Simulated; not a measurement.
The system is TePb2Se.

```
CELL_PARAMETERS angstrom
2.24710 1.29736 7.33500
-2.24710 1.29736 7.33500
0.00000 -2.59473 7.33500
ATOMIC_POSITIONS crystal
Pb 0.25530 0.25530 0.25530
Pb 0.74470 0.74470 0.74470
Te 0.50000 0.50000 0.50000
Se 0.00000 0.00000 0.00000
```

The cell comes from a database or a generator and needn't be the stable form of this composition.

Base run:

| Item | Value |
| --- | --- |
| Program | unnamed code |
| Functional | PBEsol |
| Potentials or basis | all-electron LAPW, scalar-relativistic |
| Cutoff | 179 eV |
| Density cutoff | 718 eV |
| Basis error allowed | 0.001 eV/atom |
| k mesh | 7 × 7 × 7 |
| Occupations | fermi-dirac, width 0.05 eV |
| Spin | no spin polarisation |

Its results: band gap on the k mesh 0.57 eV, direct; pressure -1.8 GPa; largest force 0.022 eV/Å.

**Question.** The run is repeated on the same cell with these changes: functional from PBEsol to LDA; basis error allowed from 0.001 eV/atom to 0.002 eV/atom. What comes out?

**Answer.** Band gap on the k mesh 0.55 eV, direct; pressure -3.2 GPa; largest force 0.022 eV/Å.

Caveats: spin-orbit coupling is left out, which as a rule narrows the gap of such compounds by several tenths of an eV; an odd mesh through Γ misses points on the zone boundary, where band edges often lie (some runs).

Not every run made on this cell is shown here.

Wall times with 4 atoms in the input: PBEsol single point, 29 s on 2 threads of Arm Neoverse V2; LDA band structure, 33 s on 2 threads of Intel Xeon Platinum 8259CL (Skylake/Cascade Lake). Each time covers all that its run computed. The hosts were shared, so the times are rough. The program was a development build.
